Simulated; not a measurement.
# CHGeSi (doublet): correlated methods under varied settings

Aim: run CHGeSi (doublet) at one geometry under a spread of methods and options, and see what each costs and gives.

The runs use an electronic-structure code, Gaussian basis; the settings change from run to run.

19 further runs of the same task are left out: 11 that didn't finish, 8 set aside as unsound or not needed. Runs told in other sessions of the task aren't counted.

### Step 1. The system

The geometry is a PBE0/def2-TZVP stationary point (not a proven minimum). No spin-orbit coupling is included. The filled d shell of Ge may be among the frozen orbitals whatever the setting's name suggests.

4 atoms, charge 0, spin multiplicity 2.

Atoms are counted from 1 here; the program's logs count them from 0.

Bond lengths: C1–Si2 1.731 Å, C1–Ge3 1.847 Å, Si2–Ge3 2.493 Å, Si2–H4 1.503 Å. Angles: Si2–C1–Ge3 88.3°, C1–Si2–Ge3 47.8°, C1–Si2–H4 124.3°, Ge3–Si2–H4 172.1°, C1–Ge3–Si2 43.9°.

### Step 2. CCSD(T)/cc-pVDZ

in.yaml reads:

```yaml
crystal:
  periodic: [false, false, false]
  atoms:
    - {symbol: C, position_ang: [0.000000, -1.107900, 0.611089]}
    - {symbol: Si, position_ang: [0.000000, 0.245705, 1.689545]}
    - {symbol: Ge, position_ang: [0.000000, 0.086328, -0.798527]}
    - {symbol: H, position_ang: [0.000000, 0.133981, 3.188382]}
basis:
  gaussian: {orbitals: cc-pVDZ}
magnetization: {spin_polarized: true, initial_magnetization: 1}
hamiltonian: {xc: {name: B3LYP}}
correlation: {method: ccsd_t, electrons: outside_noble_gas}
```

Run with:

```bash
> dft run in.yaml --threads 1 --pin off --events-out ev --progress --plain --max-ram 2393MiB
```

What it wrote:

```text
Functional definition: B3LYP
  name "B3LYP"
  cite "Stephens, Devlin, Chabalowski & Frisch, J. Phys. Chem. 98, 11623 (1994) doi:10.1021/j100096a001"
  cite "Becke, Phys. Rev. A 38, 3098 (1988) doi:10.1103/PhysRevA.38.3098"
  cite "Lee, Yang & Parr, Phys. Rev. B 37, 785 (1988) doi:10.1103/PhysRevB.37.785"
  cite "Vosko, Wilk & Nusair, Can. J. Phys. 58, 1200 (1980) doi:10.1139/p80-159"
  parameter a0 = 0.2
  parameter ax = 0.72
  parameter ac = 0.81
  exchange = (1 - a0 - ax)*slater_x + ax*b88_x + a0*exact_x
  correlation = (1 - ac)*vwn_rpa_c + ac*lyp_c
689 factors; integrals over basis functions are off by at most 1.1e-3 eV
mean field evaluation 1: about -65433.1740 eV, gradient 4.8e1 eV
mean field evaluation 2: about -65433.2142 eV, gradient 4.8e1 eV
mean field evaluation 4: about -65442.0435 eV, gradient 2.3e1 eV
mean field evaluation 8: about -65445.7862 eV, gradient 4.7e-1 eV
mean field evaluation 16: about -65445.7953 eV, gradient 2.2e-3 eV
mean field evaluation 32: about -65430.9124 eV, gradient 1.3e1 eV
mean field -65445.79533966 eV, -2405.0886179792 hartree, gradient 8.2e-6 eV, S^2 0.773532; 0 other end points of the search recorded, 0 dependent functions left out
20 core orbitals not correlated: weight in the atoms' cores, before any rotation towards them, 0.998 or more for the frozen orbitals, at most 0.001 for the correlated occupied ones
reference -65376.64141170 eV, -2402.5472580007 hartree; 7, 6 occupied and 37, 38 virtual orbitals, 689 factors
second order -8.21304322 eV of doubles, -0.36282973 eV of singles
cycle   1  -8.25019984 eV  change    3.2e-1 eV  update   1.2e-1
cycle   2  -8.64916583 eV  change   -4.0e-1 eV  update   3.9e-2
cycle   3  -8.73595672 eV  change   -8.7e-2 eV  update   1.6e-2
cycle   4  -8.74065464 eV  change   -4.7e-3 eV  update   6.3e-3
cycle   5  -8.74104947 eV  change   -3.9e-4 eV  update   4.1e-3
cycle   6  -8.73975762 eV  change    1.3e-3 eV  update   2.2e-3
cycle   7  -8.74025592 eV  change   -5.0e-4 eV  update   1.2e-3
cycle   8  -8.74053479 eV  change   -2.8e-4 eV  update   6.5e-4
cycle   9  -8.74030927 eV  change    2.3e-4 eV  update   3.1e-4
cycle  10  -8.74036041 eV  change   -5.1e-5 eV  update   1.4e-4
cycle  11  -8.74040707 eV  change   -4.7e-5 eV  update   6.7e-5
cycle  12  -8.74038022 eV  change    2.7e-5 eV  update   3.5e-5
cycle  13  -8.74040942 eV  change   -2.9e-5 eV  update   1.6e-5
cycle  14  -8.74039263 eV  change    1.7e-5 eV  update   8.2e-6
cycle  15  -8.74039286 eV  change   -2.3e-7 eV  update   3.4e-6
perturbative correction -0.55079150 eV, -0.0202412143 hartree
Total energy: -65385.93259606 eV, -2402.8887027281 hartree
```

Wall time 7.5 s (1 thread of Arm Neoverse V1, shared host).

From the report: ⟨S²⟩ of the determinant 0.774 (pure doublet: 0.75); correlation -9.2912 eV; T1 0.018; largest double amplitude 0.08. The orbitals are Kohn-Sham ones, so correlation energy and T1 don't compare with those on Hartree-Fock orbitals.

### Step 3. CISD/STO-3G

in.yaml reads:

```yaml
crystal:
  periodic: [false, false, false]
  atoms:
    - {symbol: C, position_ang: [0.000000, -1.107900, 0.611089]}
    - {symbol: Si, position_ang: [0.000000, 0.245705, 1.689545]}
    - {symbol: Ge, position_ang: [0.000000, 0.086328, -0.798527]}
    - {symbol: H, position_ang: [0.000000, 0.133981, 3.188382]}
basis:
  gaussian: {orbitals: STO-3G}
magnetization: {spin_polarized: false, initial_magnetization: 1}
correlation: {active_space: {ras: {orbitals: [26, 1, 6], electrons: 53, max_holes: 2, max_particles: 2}, fixed_orbitals: true}}
scf: {lower_state_search: off}
output: {forces: true}
```

The command is unchanged.

What it wrote:

```text
Functional definition: HF
  name "HF"
  cite "Fock, Z. Phys. 61, 126 (1930) doi:10.1007/BF01340294"
  parent pbe
  exchange = exact_x
  correlation = 0
these checks for a lower state are left out or cut short: starts, cluster_reference, orbital_swaps, neighbouring_geometries, increment
352 factors; integrals over basis functions are off by at most 2.6e-5 eV
mean field evaluation 1: about -64627.4170 eV, gradient 2.2e1 eV
mean field evaluation 2: about -64627.4410 eV, gradient 2.2e1 eV
mean field evaluation 4: about -64629.8698 eV, gradient 2.3e0 eV
mean field evaluation 8: about -64630.1742 eV, gradient 2.4e-1 eV
mean field evaluation 16: about -64630.1751 eV, gradient 2.7e-6 eV
mean field -64630.17508100 eV, -2375.1151263207 hartree, gradient 2.7e-6 eV, S^2 0.750000; 0 other end points of the search recorded, 0 dependent functions left out
reference -64630.17508100 eV, -2375.1151263207 hartree; 27, 26 occupied and 6, 7 virtual orbitals, 352 factors
state -64634.61875117 eV, -2375.2784281872 hartree
the calculation of the forces begins
Total energy: -64634.61875117 eV, -2375.2784281872 hartree
Atom 0 at     0.000000    -1.107900     0.611089 Å, force    -0.000000     0.563711    -1.733644 eV/Å
Atom 1 at     0.000000     0.245705     1.689545 Å, force    -0.000000     0.888331    -1.109117 eV/Å
Atom 2 at     0.000000     0.086328    -0.798527 Å, force     0.000000    -1.162512     3.745037 eV/Å
Atom 3 at     0.000000     0.133981     3.188382 Å, force    -0.000000    -0.289530    -0.902276 eV/Å
Dipole moment:    -0.000000     0.136516     0.113115 e Å
Checks for a lower state left out: starts, cluster_reference, orbital_swaps, neighbouring_geometries, increment
```

Run time: 3.2 s. Hardware: 1 thread of Arm Neoverse V1, shared host.

From the report: 32,611 determinants.

### Step 4. CCSD/cc-pVDZ

in.yaml reads:

```yaml
crystal:
  periodic: [false, false, false]
  atoms:
    - {symbol: C, position_ang: [0.000000, -1.107900, 0.611089]}
    - {symbol: Si, position_ang: [0.000000, 0.245705, 1.689545]}
    - {symbol: Ge, position_ang: [0.000000, 0.086328, -0.798527]}
    - {symbol: H, position_ang: [0.000000, 0.133981, 3.188382]}
basis:
  gaussian: {orbitals: cc-pVDZ}
magnetization: {spin_polarized: true, initial_magnetization: 1}
hamiltonian: {xc: {name: PBE0}}
correlation: {method: ccsd, electrons: outside_noble_gas}
```

Launched as before.

What it wrote:

```text
Functional definition: PBE0
  name "PBE0"
  cite "Adamo & Barone, J. Chem. Phys. 110, 6158 (1999) doi:10.1063/1.478522"
  cite "Perdew, Burke & Ernzerhof, Phys. Rev. Lett. 77, 3865 (1996) doi:10.1103/PhysRevLett.77.3865"
  parent pbe
  parameter a = 0.25
  parameter kappa = 0.804
  parameter beta = 0.06672455060314922
  exchange = (1 - a)*pbe_x(kappa = kappa, mu = beta*pi^2/3) + a*exact_x
  correlation = pbe_c(beta = beta)
689 factors; integrals over basis functions are off by at most 1.1e-3 eV
mean field evaluation 1: about -65421.9192 eV, gradient 4.3e1 eV
mean field evaluation 2: about -65421.9649 eV, gradient 4.3e1 eV
mean field evaluation 4: about -65430.4666 eV, gradient 1.6e1 eV
mean field evaluation 8: about -65432.3072 eV, gradient 7.7e-1 eV
mean field evaluation 16: about -65432.3257 eV, gradient 7.8e-3 eV
mean field evaluation 32: about -65412.2542 eV, gradient 1.5e1 eV
mean field -65432.32569899 eV, -2404.5936178145 hartree, gradient 5.5e-6 eV, S^2 0.782251; 0 other end points of the search recorded, 0 dependent functions left out
20 core orbitals not correlated: weight in the atoms' cores, before any rotation towards them, 0.998 or more for the frozen orbitals, at most 0.001 for the correlated occupied ones
reference -65376.81257827 eV, -2402.5535482562 hartree; 7, 6 occupied and 37, 38 virtual orbitals, 689 factors
second order -8.11418584 eV of doubles, -0.27533711 eV of singles
cycle   1  -8.15133319 eV  change    2.3e-1 eV  update   1.1e-1
cycle   2  -8.53373177 eV  change   -3.8e-1 eV  update   3.8e-2
cycle   3  -8.62010213 eV  change   -8.6e-2 eV  update   1.7e-2
cycle   4  -8.62507106 eV  change   -5.0e-3 eV  update   6.9e-3
cycle   5  -8.62532204 eV  change   -2.5e-4 eV  update   4.3e-3
cycle   6  -8.62432441 eV  change    1.0e-3 eV  update   2.2e-3
cycle   7  -8.62489839 eV  change   -5.7e-4 eV  update   1.2e-3
cycle   8  -8.62510684 eV  change   -2.1e-4 eV  update   6.4e-4
cycle   9  -8.62489300 eV  change    2.1e-4 eV  update   3.2e-4
cycle  10  -8.62498086 eV  change   -8.8e-5 eV  update   1.5e-4
cycle  11  -8.62500485 eV  change   -2.4e-5 eV  update   7.3e-5
cycle  12  -8.62499241 eV  change    1.2e-5 eV  update   3.7e-5
cycle  13  -8.62500964 eV  change   -1.7e-5 eV  update   1.8e-5
cycle  14  -8.62499269 eV  change    1.7e-5 eV  update   8.5e-6
cycle  15  -8.62499394 eV  change   -1.3e-6 eV  update   3.6e-6
Total energy: -65385.43757221 eV, -2402.8705109374 hartree
```

Wall time 7.5 s (1 thread of Arm Neoverse V1, shared host).

From the report: ⟨S²⟩ of the determinant 0.782 (pure doublet: 0.75); correlation -8.6250 eV; T1 0.015; largest double amplitude 0.08. The orbitals are Kohn-Sham ones, so correlation energy and T1 don't compare with those on Hartree-Fock orbitals.

### Step 5. CCSD(T) on UHF/cc-pVDZ

Changes to in.yaml since step 4:

```diff
@@ -10,3 +10,2 @@
 magnetization: {spin_polarized: true, initial_magnetization: 1}
-hamiltonian: {xc: {name: PBE0}}
-correlation: {method: ccsd, electrons: outside_noble_gas}
+correlation: {method: ccsd_t, electrons: valence, diis_vectors: 2}
```

The command is unchanged.

What it wrote:

```text
Functional definition: HF
  name "HF"
  cite "Fock, Z. Phys. 61, 126 (1930) doi:10.1007/BF01340294"
  parent pbe
  exchange = exact_x
  correlation = 0
689 factors; integrals over basis functions are off by at most 1.1e-3 eV
mean field evaluation 1: about -65373.8701 eV, gradient 2.2e1 eV
mean field evaluation 2: about -65373.8771 eV, gradient 2.2e1 eV
mean field evaluation 4: about -65377.1997 eV, gradient 2.6e0 eV
mean field evaluation 8: about -65377.4295 eV, gradient 2.8e-1 eV
mean field evaluation 16: about -65374.7980 eV, gradient 2.0e1 eV
mean field evaluation 32: about -65373.5779 eV, gradient 8.1e0 eV
mean field evaluation 64: about -65374.4039 eV, gradient 5.7e-2 eV
mean field evaluation 96: about -65375.0390 eV, gradient 4.9e-3 eV
mean field evaluation 128: about -65374.5797 eV, gradient 8.3e-1 eV
mean field -65377.44005178 eV, -2402.5766074824 hartree, gradient 2.1e-6 eV, S^2 0.925763; 6 other end points of the search recorded, 0 dependent functions left out
determinant -65377.44005178 eV, -2402.5766074824 hartree, with singles and doubles -65386.15213521 eV, -2402.8967706432 hartree
determinant -65375.05363775 eV, -2402.4889083844 hartree, with singles and doubles -65383.25713661 eV, -2402.7903814071 hartree
determinant -65375.03895269 eV, -2402.4883687184 hartree, with singles and doubles -65384.02375850 eV, -2402.8185542417 hartree
determinant -65374.40523055 eV, -2402.4650798592 hartree, with singles and doubles -65383.56455813 eV, -2402.8016789393 hartree
determinant -65374.10512633 eV, -2402.4540512325 hartree, with singles and doubles -65382.05240912 eV, -2402.7461084884 hartree
15 core orbitals not correlated: weight in the atoms' cores, before any rotation towards them, 1.000 or more for the frozen orbitals, at most 0.000 for the correlated occupied ones
reference -65377.44005178 eV, -2402.5766074824 hartree; 12, 11 occupied and 37, 38 virtual orbitals, 689 factors
second order -7.81575286 eV of doubles, -0.00000000 eV of singles
cycle   1  -8.71240800 eV  change   -3.2e-4 eV  update   3.2e-3
cycle   2  -8.71487592 eV  change   -2.5e-3 eV  update   2.6e-3
cycle   3  -8.71420157 eV  change    6.7e-4 eV  update   1.5e-3
cycle   4  -8.71511454 eV  change   -9.1e-4 eV  update   8.1e-4
cycle   5  -8.71584018 eV  change   -7.3e-4 eV  update   4.7e-4
cycle   6  -8.71636971 eV  change   -5.3e-4 eV  update   2.5e-4
cycle   7  -8.71645148 eV  change   -8.2e-5 eV  update   1.5e-4
cycle   8  -8.71648061 eV  change   -2.9e-5 eV  update   1.1e-4
cycle   9  -8.71644335 eV  change    3.7e-5 eV  update   6.7e-5
cycle  10  -8.71637523 eV  change    6.8e-5 eV  update   4.7e-5
cycle  11  -8.71631773 eV  change    5.8e-5 eV  update   3.4e-5
cycle  12  -8.71629028 eV  change    2.7e-5 eV  update   2.2e-5
cycle  13  -8.71627982 eV  change    1.0e-5 eV  update   1.8e-5
perturbative correction -0.50811200 eV, -0.0186727717 hartree
Total energy: -65386.66444361 eV, -2402.9155976296 hartree
```

Wall time 17 s (1 thread of Arm Neoverse V1, shared host).

From the report: ⟨S²⟩ of the determinant 0.926 (pure doublet: 0.75); correlation -9.2244 eV; T1 0.031; largest double amplitude 0.09.

### Step 6. CISD/def2-mTZVP

Changes to in.yaml since step 5:

```diff
@@ -8,4 +8,5 @@
 basis:
-  gaussian: {orbitals: cc-pVDZ}
-magnetization: {spin_polarized: true, initial_magnetization: 1}
-correlation: {method: ccsd_t, electrons: valence, diis_vectors: 2}
+  gaussian: {orbitals: def2-mTZVP}
+magnetization: {spin_polarized: false, initial_magnetization: 1}
+correlation: {active_space: {ras: {orbitals: [6, 1, 53], electrons: 13, max_holes: 2, max_particles: 2}, fixed_orbitals: true}}
+output: {forces: true}
```

Launched as before.

What it wrote:

```text
Functional definition: HF
  name "HF"
  cite "Fock, Z. Phys. 61, 126 (1930) doi:10.1007/BF01340294"
  parent pbe
  exchange = exact_x
  correlation = 0
729 factors; integrals over basis functions are off by at most 1.3e-3 eV
mean field evaluation 1: about -65374.0518 eV, gradient 3.4e1 eV
mean field evaluation 2: about -65374.0539 eV, gradient 3.4e1 eV
mean field evaluation 4: about -65377.7976 eV, gradient 4.6e0 eV
mean field evaluation 8: about -65377.9527 eV, gradient 5.8e-1 eV
mean field evaluation 16: about -65378.0117 eV, gradient 2.9e-4 eV
mean field evaluation 32: about -65375.5778 eV, gradient 4.0e-1 eV
mean field evaluation 64: about -65375.5778 eV, gradient 4.0e-1 eV
mean field -65378.01165077 eV, -2402.5976133578 hartree, gradient 1.9e-6 eV, S^2 0.750000; 8 other end points of the search recorded, 0 dependent functions left out
reference -65378.01165077 eV, -2402.5976133578 hartree; 27, 26 occupied and 53, 54 virtual orbitals, 729 factors
state -65385.39012157 eV, -2402.8687671584 hartree
the calculation of the forces begins
Total energy: -65385.39012157 eV, -2402.8687671584 hartree
Atom 0 at     0.000000    -1.107900     0.611089 Å, force    -0.000000    -0.110594     0.133796 eV/Å
Atom 1 at     0.000000     0.245705     1.689545 Å, force    -0.000000    -0.042135     0.176632 eV/Å
Atom 2 at     0.000000     0.086328    -0.798527 Å, force     0.000000     0.122061    -0.167103 eV/Å
Atom 3 at     0.000000     0.133981     3.188382 Å, force    -0.000000     0.030667    -0.143325 eV/Å
Dipole moment:    -0.000000     0.310403     0.011956 e Å
```

Wall time 32 s (1 thread of Arm Neoverse V1, shared host); peak memory 0.59 GiB.

From the report: 140,305 determinants.

### Step 7. CCSD(T) on ROHF/cc-pVDZ

in.yaml reads:

```yaml
crystal:
  periodic: [false, false, false]
  atoms:
    - {symbol: C, position_ang: [0.000000, -1.107900, 0.611089]}
    - {symbol: Si, position_ang: [0.000000, 0.245705, 1.689545]}
    - {symbol: Ge, position_ang: [0.000000, 0.086328, -0.798527]}
    - {symbol: H, position_ang: [0.000000, 0.133981, 3.188382]}
basis:
  gaussian: {orbitals: cc-pVDZ}
magnetization: {spin_polarized: false, initial_magnetization: 1}
correlation: {method: ccsd_t, electrons: outside_noble_gas}
accuracy: high
scf: {lower_state_search: full}
```

Launched as before.

What it wrote:

```text
Functional definition: HF
  name "HF"
  cite "Fock, Z. Phys. 61, 126 (1930) doi:10.1007/BF01340294"
  parent pbe
  exchange = exact_x
  correlation = 0
1368 factors; integrals over basis functions are off by at most 4.4e-9 eV
mean field evaluation 1: about -65373.7990 eV, gradient 3.0e1 eV
mean field evaluation 2: about -65373.8578 eV, gradient 3.0e1 eV
mean field evaluation 4: about -65376.9082 eV, gradient 3.9e0 eV
mean field evaluation 8: about -65377.0065 eV, gradient 5.4e-1 eV
mean field evaluation 16: about -65377.0695 eV, gradient 2.6e-1 eV
mean field evaluation 32: about -65377.0292 eV, gradient 4.7e-1 eV
mean field evaluation 64: about -65374.6457 eV, gradient 3.5e-1 eV
mean field evaluation 96: about -65377.0525 eV, gradient 1.2e0 eV
mean field evaluation 128: about -65374.0659 eV, gradient 8.9e0 eV
mean field evaluation 160: about -65376.9302 eV, gradient 6.3e-1 eV
mean field evaluation 192: about -65377.0697 eV, gradient 3.9e-1 eV
mean field evaluation 224: about -65376.9691 eV, gradient 7.1e-1 eV
mean field evaluation 256: about -65377.0689 eV, gradient 2.0e-1 eV
mean field evaluation 288: about -65374.1536 eV, gradient 6.4e-1 eV
mean field evaluation 320: about -65371.5655 eV, gradient 5.6e0 eV
mean field evaluation 352: about -65374.8026 eV, gradient 2.4e-1 eV
mean field evaluation 384: about -65372.9057 eV, gradient 2.3e1 eV
mean field evaluation 416: about -65374.5658 eV, gradient 7.6e-1 eV
mean field evaluation 448: about -65374.1410 eV, gradient 1.5e0 eV
mean field evaluation 480: about -65374.5023 eV, gradient 5.1e-3 eV
mean field evaluation 512: about -65377.0503 eV, gradient 4.1e-1 eV
mean field evaluation 544: about -65374.8044 eV, gradient 1.9e-3 eV
mean field evaluation 576: about -65374.5016 eV, gradient 1.6e-1 eV
mean field evaluation 608: about -65370.7194 eV, gradient 3.6e0 eV
mean field evaluation 640: about -65376.8999 eV, gradient 7.6e-1 eV
mean field evaluation 672: about -65374.8261 eV, gradient 8.3e0 eV
mean field evaluation 704: about -65374.4124 eV, gradient 4.6e0 eV
mean field evaluation 736: about -65374.6473 eV, gradient 7.3e-4 eV
mean field -65377.07266925 eV, -2402.5631064236 hartree, gradient 2.7e-8 eV, S^2 0.750000; 15 other end points of the search recorded, 0 dependent functions left out
mean field evaluation 768: about -65377.4401 eV, gradient 7.7e-2 eV
determinant -65377.07266925 eV, -2402.5631064236 hartree, with singles and doubles -65385.63993866 eV, -2402.8779477673 hartree
determinant -65374.80439491 eV, -2402.4797488791 hartree, with singles and doubles -65382.82501111 eV, -2402.7745010879 hartree
determinant -65374.64730905 eV, -2402.4739760802 hartree, with singles and doubles -65383.64117825 eV, -2402.8044946768 hartree
determinant -65374.50231832 eV, -2402.4686477692 hartree, with singles and doubles -65383.22643923 eV, -2402.7892532989 hartree
determinant -65374.14760307 eV, -2402.4556122239 hartree, with singles and doubles -65383.24809223 eV, -2402.7900490321 hartree
20 core orbitals not correlated: weight in the atoms' cores, before any rotation towards them, 0.999 or more for the frozen orbitals, at most 0.001 for the correlated occupied ones
reference -65377.07266925 eV, -2402.5631064236 hartree; 7, 6 occupied and 37, 38 virtual orbitals, 1368 factors
second order -7.63491117 eV of doubles, -0.12243121 eV of singles
cycle   1  -8.56767210 eV  change   -4.0e-4 eV  update   5.5e-3
cycle   2  -8.57252118 eV  change   -4.8e-3 eV  update   4.4e-3
cycle   3  -8.57101310 eV  change    1.5e-3 eV  update   2.4e-3
cycle   4  -8.57325434 eV  change   -2.2e-3 eV  update   1.2e-3
cycle   5  -8.57566446 eV  change   -2.4e-3 eV  update   3.9e-4
cycle   6  -8.57585662 eV  change   -1.9e-4 eV  update   1.7e-4
cycle   7  -8.57578324 eV  change    7.3e-5 eV  update   8.2e-5
cycle   8  -8.57575159 eV  change    3.2e-5 eV  update   3.7e-5
cycle   9  -8.57575317 eV  change   -1.6e-6 eV  update   2.2e-5
cycle  10  -8.57576392 eV  change   -1.1e-5 eV  update   1.1e-5
cycle  11  -8.57575715 eV  change    6.8e-6 eV  update   5.2e-6
cycle  12  -8.57575381 eV  change    3.3e-6 eV  update   1.7e-6
cycle  13  -8.57575303 eV  change    7.8e-7 eV  update   7.2e-7
cycle  14  -8.57575322 eV  change   -2.0e-7 eV  update   3.6e-7
cycle  15  -8.57575326 eV  change   -4.0e-8 eV  update   1.9e-7
cycle  16  -8.57575314 eV  change    1.2e-7 eV  update   1.1e-7
cycle  17  -8.57575314 eV  change    2.4e-9 eV  update   7.4e-8
cycle  18  -8.57575314 eV  change   2.4e-11 eV  update   4.0e-8
cycle  19  -8.57575306 eV  change    8.3e-8 eV  update   1.2e-7
cycle  20  -8.57575304 eV  change    1.3e-8 eV  update   4.1e-8
cycle  21  -8.57575302 eV  change    2.1e-8 eV  update   1.8e-8
cycle  22  -8.57575302 eV  change   -2.2e-9 eV  update   8.4e-9
cycle  23  -8.57575303 eV  change   -1.5e-9 eV  update   4.0e-9
cycle  24  -8.57575303 eV  change   -1.9e-9 eV  update   1.7e-9
cycle  25  -8.57575303 eV  change  -1.8e-10 eV  update  7.9e-10
perturbative correction -0.50133451 eV, -0.0184237034 hartree
Total energy: -65386.14975679 eV, -2402.8966832378 hartree
```

Wall time 34 s (1 thread of Arm Neoverse V1, shared host); peak memory 0.25 GiB.

From the report: correlation -9.0771 eV; T1 0.052; largest double amplitude 0.09.

### Step 8. The runs in one table

| level | correlated | functions | energy (eV) | time |
| --- | --- | --- | --- | --- |
| CCSD(T)/cc-pVDZ (on B3LYP orbitals) | outside noble gas | 64 | -65385.9326 | 7.5 s |
| CISD/STO-3G | all | 33 | -64634.6188 | 3.2 s |
| CCSD/cc-pVDZ (on PBE0 orbitals) | outside noble gas | 64 | -65385.4376 | 7.5 s |
| CCSD(T) on UHF/cc-pVDZ | valence | 64 | -65386.6644 | 17 s |
| CISD/def2-mTZVP | outside noble gas | 80 | -65385.3901 | 32 s |
| CCSD(T) on ROHF/cc-pVDZ | outside noble gas | 64 | -65386.1498 | 34 s |

### Step 9. Results

```
quantity                          value
    runs                              6
quickest             CISD/STO-3G, 3.2 s
 slowest  CCSD(T) on ROHF/cc-pVDZ, 34 s
```

What this shows: Total energies in different bases, with other cores or another treatment of relativity can't be set against each other. «valence» and «outside noble gas» are the program's key words; the logs give how many orbitals each freezes, and for Ga to Kr the 3d shell needn't follow the word's plain sense. CCSD(T) on ROHF/cc-pVDZ took 11 times as long as CISD/STO-3G; the jobs differ in more than the method.
